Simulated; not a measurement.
# CO2: under pressure, part 2 of 4

Aim: for CO2, put it under pressure.

DFT PBEsol, scalar-relativistic, plane waves, PAW.

### Step 3. Phonons at Γ at 5 GPa

input.yaml reads:

```yaml
crystal:
  lattice:
    - [-1.9302290606, 1.9302290606, 2.9583614015]
    - [1.9302290606, -1.9302290606, 2.9583614015]
    - [1.9302290606, 1.9302290606, -2.9583614015]
  atoms:
    - { symbol: C, position: [0.0, 0.0, 0.0] }
    - { symbol: C, position: [0.75, 0.25, 0.5] }
    - { symbol: O, position: [0.375, 0.2979701778, 0.4229701778] }
    - { symbol: O, position: [0.7020298222, 0.125, 0.0770298222] }
    - { symbol: O, position: [0.875, 0.9520298222, 0.5770298222] }
    - { symbol: O, position: [0.0479701778, 0.625, 0.9229701778] }
basis:
  ecutwfc: 420
kpoints:
  mp_grid: { grid: [8, 8, 8] }
hamiltonian:
  xc: pbesol
scf:
  occupations: { method: fixed }
output:
  eigenvalues: true
phonons:
  method: dfpt
  dielectric: true
  rigid_motions: translations
  eigenvectors: true
```

The run is started by

```
dft run input.yaml --threads 4 --pin off --max-ram 10240MiB --backend cpu --events-out ev --progress --plain --runs-dir out
```

What it wrote:

```text
Warning: RAYON_NUM_THREADS=4 ignored (pool sized by the plan → 4); use --threads N
Engine: dft, x86_64-unknown-linux-gnu
Pseudopotentials: kind: paw
Pseudopotential: C, paw, valence charge 4, recommended cutoff 420 eV (normal), C.paw
Pseudopotential: O, paw, valence charge 6, recommended cutoff 420 eV (normal), O.paw
Functional definition: PBEsol
  exchange = pbesol_x
  correlation = pbesol_c
Crystal: 6 atoms, lattice volume = 44.089 Å³
Basis set: ecut = 420 eV, 885 PW (Γ), exchange–correlation on 64×64×64 points (8 copies of the dense FFT grid, shifted against one another)
Bands: 22, of which v1, the nominal top of the filled ones, is band 16 counted from 1 (15 counted from 0)
Symmetry: 8 space group operations
k-points: 260 of 512 (irreducible under 1 space group operation, time reversal used)
Non-local potential: C, projectors of the file, l = 0: 2, l = 1: 2, l = 2: 1
Non-local potential: O, projectors of the file, l = 0: 2, l = 1: 2, l = 2: 1
PAW form: soft (Blöchl's): semilocal exchange-correlation on the pseudo side does not see the compensation charge
PAW frozen core: C, regenerated for the run's functional, and the local potential with it (the file was generated under x = pbe(κ = 0.804, μ = 0.2195149727645171), c = pbe(β = 0.06672455060314922))
PAW frozen core: O, regenerated for the run's functional, and the local potential with it (the file was generated under x = pbe(κ = 0.804, μ = 0.2195149727645171), c = pbe(β = 0.06672455060314922))
PAW one-centre angular grid: C, 110 points (default); XC on 64 Gauss nodes
PAW one-centre angular grid: O, 110 points (default); XC on 64 Gauss nodes
Initial density: superposition of atomic densities (neutral atoms: chi_scale 0, normalization atom), corrected by the library's trained network
Initial wavefunctions: pseudopotential atomic-orbital guess
Functional: x = pbesol(κ = 0.804, μ = 0.12345679012345678), c = pbesol(β = 0.046)
SCF iter   1: F=—  HF=-2732.673278 eV  |F-HF|=—  |Δ(HF+E_count)|=         —  Δρ=1.06e-2  dr2=3.09e-2  ethr=1.77e-3  ⟨swp⟩=5.0  Hψ=21862  notcnv=0  defer=1016
preconditioner: auto → none  [insulator: Δε(μ)=7.617 eV  Ē_g=19.405 eV  n_scr=14 (ndim 8)  ℏωp=31.6 eV  f_vac=0.016  ε∞_Penn≈3.7]
SCF iter   2: F=—  HF=-2732.664452 eV  |F-HF|=—  |Δ(HF+E_count)|=   8.83e-3  Δρ=2.81e-3  dr2=1.97e-3  ethr=9.66e-5  ⟨swp⟩=2.9  Hψ=12202  notcnv=0  defer=1037
SCF iter   3: F=—  HF=-2732.664405 eV  |F-HF|=—  |Δ(HF+E_count)|=   4.69e-5  Δρ=1.20e-3  dr2=2.82e-4  ethr=6.16e-6  ⟨swp⟩=2.0  Hψ=9343  notcnv=0  defer=1037
SCF iter   4: F=—  HF=-2732.664466 eV  |F-HF|=—  |Δ(HF+E_count)|=   6.08e-5  Δρ=4.09e-4  dr2=1.51e-5  ethr=8.82e-7  ⟨swp⟩=2.0  Hψ=8343  notcnv=0  defer=853
SCF iter   5: F=—  HF=-2732.664501 eV  |F-HF|=—  |Δ(HF+E_count)|=   3.43e-5  Δρ=3.91e-5  dr2=1.88e-7  ethr=4.73e-8  ⟨swp⟩=2.3  Hψ=9359  notcnv=0  defer=490
SCF iter   6: F=—  HF=-2732.664501 eV  |F-HF|=—  |Δ(HF+E_count)|=   2.88e-8  Δρ=5.29e-6  dr2=3.65e-9  ethr=5.87e-10  ⟨swp⟩=2.1  Hψ=8351  notcnv=0  defer=490
SCF iter   7: F=-2732.664501 eV  HF=-2732.664501 eV  |F-HF|=4.55e-12  |Δ(HF+E_count)|=   6.87e-9  Δρ=3.56e-7  dr2=3.14e-11  ethr=1.00e-12  ⟨swp⟩=11.4  Hψ=39682  notcnv=0
SCF 1 converged in 7 iterations: F = -2732.664501 eV  dr2 = 3.14e-11
NSCF: frozen V_eff on 3 k-points
DFPT response loops at Γ: preconditioner auto → none (the input reference at scf.mixing.eps_inf says where Resta's filter doesn't serve); β = 0.50; Broyden in place of MSR1
SCF converged after 7 iterations
Free energy (F): -2732.664501 eV
Harris-Foulkes:  -2732.664501 eV  (|F-HF|=4.55e-12)
Internal energy: -2732.664501 eV  (E = F + TS)
E sigma→0 (E₀):  -2732.664501 eV
Fermi energy:    5.805564 eV
--- Per-component energies (eV) ---
  E_band       = -94.829151
  E_kinetic    = 884.739084
  E_local      = -1683.107012  (includes V_loc(G=0)·N_el)
  E_nonlocal   = 246.328502
  E_hartree    = 552.508576
  E_xc         = -384.302099
  E_vxc        = -489.449031  (∫ρ·V_xc dr)
  E_paw        = -801.756985  (= ΣΔE_a)
  E_vpaw       = -158.367896  (= ΣTr[D̂ρ^β])
  E_aug_tail   = 0.010148  (compensation charges beyond the density's cutoff)
  E_ewald      = -1547.268067
  E_core_change = 0.183353  (= ΣΔE_core)
  E_smearing   = -0.000000  (= −TS)
  E_closure    = -0.000000  (closes the sum)
  Σ components = -2732.664501   (vs F -2732.664501, Δ=0.00e0)
--- Band table (eV; the first three rows and the last of 260) ---
  k-point 0: bands = ["-18.5911", "-13.2165", "-13.2165", "-12.4935", "-8.8296", "-4.1278", "-4.1278", "-2.7771", "1.0485", "1.8527", "3.1464", "4.3941", "4.3941", "4.9702", "4.9702", "5.4301", "13.4692", "15.5031", "15.5031", "15.5843", "18.2091", "19.0669"]
  k-point 1: bands = ["-18.4430", "-13.6004", "-13.2598", "-12.5879", "-8.4617", "-4.3475", "-3.9066", "-2.5731", "0.8689", "2.1446", "3.2844", "4.2914", "4.5293", "4.6535", "4.8644", "5.2361", "13.6960", "15.4959", "15.6300", "15.9346", "18.2137", "18.8571"]
  k-point 2: bands = ["-18.0106", "-14.4604", "-13.3495", "-12.8445", "-7.6305", "-4.8047", "-3.3349", "-2.1781", "0.5140", "2.7203", "3.2372", "3.5808", "4.5671", "4.6378", "4.8928", "5.1132", "14.1045", "15.4437", "16.1476", "16.2690", "18.0435", "18.6837"]
  k-point 259: bands = ["-16.4563", "-16.4563", "-13.5268", "-13.5268", "-4.8160", "-4.8160", "-2.7353", "-2.7353", "2.1933", "2.1933", "2.6543", "2.6543", "2.8651", "2.8651", "5.7628", "5.7628", "14.7775", "14.7775", "16.9076", "16.9076", "17.3927", "17.3927"]
--- Phonons (Γ-DFPT): 5 representative perturbations + reference, on 260 of 512 k-points (Σ response iterations 18) ---
  k mesh reduced under 1 symmetry operation, with k and −k counted as one. Each operation leaves every solved perturbation unchanged. A smaller set is not considered because the run solves the response to a homogeneous field
  ASR residual: 1.812e-4 → 0.000e0 eV/Å²; symmetrization residual: 1.005e-6 eV/Å²
  ASR residual per site (eV/Å²): 5.21e-5 5.21e-5 1.81e-4 1.81e-4 1.81e-4 1.81e-4
  Γ frequencies (cm⁻¹): 0.00 0.00 0.00 359.37 359.37 546.93 665.47 697.79 803.34 858.29 858.29 912.67 912.67 929.46 1082.66 1082.66 1090.06 1111.75
  ε∞ (high-frequency dielectric tensor):
        3.249568    -0.000000    -0.000000
       -0.000000     3.249568     0.000000
       -0.000000     0.000000     3.227950
  ε⁰ (static dielectric tensor: ions relaxed, cell fixed):
        6.136708     0.000000    -0.000000
        0.000000     6.136708    -0.000000
       -0.000000    -0.000000     6.292353
  ε⁰ − ε∞ (ionic part):
        2.887140     0.000000    -0.000000
        0.000000     2.887140    -0.000000
       -0.000000    -0.000000     3.064403
  softest optical mode at Γ: 359.37 cm⁻¹; the repairs (sum rule, projections) moved no ω² at Γ by more than (2.12 cm⁻¹)²
  Born effective charges Z* (e; rows j = field, columns β = displacement):
    site 0:
         2.87918   -0.72638   -0.00000
         0.72638    2.87918   -0.00000
        -0.00000    0.00000    2.82130
    site 1:
         2.87918    0.72638   -0.00000
        -0.72638    2.87918    0.00000
        -0.00000   -0.00000    2.82130
    site 2:
        -0.93187    0.00000    0.00000
         0.00000   -1.94730   -0.83622
         0.00000   -0.71518   -1.41065
    site 3:
        -1.94730   -0.00000    0.83622
        -0.00000   -0.93187    0.00000
         0.71518   -0.00000   -1.41065
    site 4:
        -0.93187   -0.00000    0.00000
        -0.00000   -1.94730    0.83622
         0.00000    0.71518   -1.41065
    site 5:
        -1.94730   -0.00000   -0.83622
        -0.00000   -0.93187    0.00000
        -0.71518   -0.00000   -1.41065
  Z* charge neutrality: 1.658e-5 e pre-enforcement
  k-mesh period / interband length: 32.2 Å / 1.06 Å = 30.36 at k = (0.0000, 0.0000, 0.0000), direct gap 8.039 eV — 14 or more, which is no proof of convergence
  optical modes at Γ without the LO–TO term, one row a degenerate level:
      ω (cm⁻¹)  modes    IR ((D/Å)²/amu)
        359.37      2             0.5357
        546.93      1             0.0000
        665.47      1             0.0000
        697.79      1            12.5503
        803.34      1             0.0000
        858.29      2            10.5839
        912.67      2            75.3108
        929.46      1            32.4562
       1082.66      2            12.2294
       1090.06      1             0.0000
       1111.75      1             0.0000
  optical modes at Γ + LO–TO along q̂ = [1.0000, 0.0000, 0.0000]:
      ω (cm⁻¹)  modes    IR ((D/Å)²/amu)
        359.37      1             0.2678
        362.11      1             0.0658
        546.93      1             0.0000
        665.47      1             0.0000
        697.79      1            12.5503
        803.34      1             0.0000
        858.29      1             5.2920
        864.21      1             0.0807
        912.67      1            37.6554
        929.46      1            32.4562
       1049.86      1             2.4937
       1082.66      1             6.1147
       1090.06      1             0.0000
       1111.75      1             0.0000
       1274.79      1            46.6897
  optical modes at Γ + LO–TO along q̂ = [0.0000, 1.0000, 0.0000]:
      ω (cm⁻¹)  modes    IR ((D/Å)²/amu)
        359.37      1             0.2678
        362.11      1             0.0658
        546.93      1             0.0000
        665.47      1             0.0000
        697.79      1            12.5503
        803.34      1             0.0000
        858.29      1             5.2920
        864.21      1             0.0807
        912.67      1            37.6554
        929.46      1            32.4562
       1049.86      1             2.4937
       1082.66      1             6.1147
       1090.06      1             0.0000
       1111.75      1             0.0000
       1274.79      1            46.6897
  optical modes at Γ + LO–TO along q̂ = [0.0000, 0.0000, 1.0000]:
      ω (cm⁻¹)  modes    IR ((D/Å)²/amu)
        359.37      2             0.5357
        546.93      1             0.0000
        665.47      1             0.0000
        747.88      1             1.6234
        803.34      1             0.0000
        858.29      2            10.5839
        912.67      2            75.3108
       1082.66      2            12.2294
       1090.06      1             0.0000
       1111.75      1             0.0000
       1210.77      1            43.3831
```

Wall time 60 s (4 threads of Intel Xeon Platinum 8259CL at 2.50GHz (Skylake/Cascade Lake), shared host); peak memory 1.3 GiB.

The optical modes at Γ, the three translations left out and without the macroscopic field of LO modes (i: imaginary):

```csv
cm⁻¹,meV,modes,IR intensity ((D/Å)²/amu)
359,44.6,2,0.54
547,67.8,1,0.00
665,82.5,1,0.00
698,86.5,1,12.55
803,99.6,1,0.00
858,106.4,2,10.58
913,113.2,2,75.31
929,115.2,1,32.46
1083,134.2,2,12.23
1090,135.2,1,0.00
1112,137.8,1,0.00
```

Diagonal Born charges in e, distinct sites:

```csv
atom,Z*xx,Z*yy,Z*zz,mean
C1,2.88,2.88,2.82,2.86
O3,-0.93,-1.95,-1.41,-1.43
```

Each polar mode adds Δε = (4.92064×10⁷/V)·S/ν² along z (S its oscillator strength in e²/amu, ν in cm⁻¹, V = 44.09 Å³):

```csv
ν (cm⁻¹),S_zz,Δε
697.8,0.5440,1.25
929.5,1.4068,1.82
```

The sum is 3.06; with ε∞,zz = 3.23 that makes 6.29, and the run's static tensor has 6.29.

For a wave vector along z the longitudinal modes lie at 748, 1211 cm⁻¹. The Lyddane–Sachs–Teller product Π(ν_LO/ν_TO)² = 1.95 matches ε0/ε∞ = 1.95.

[end of part 2 of 4]
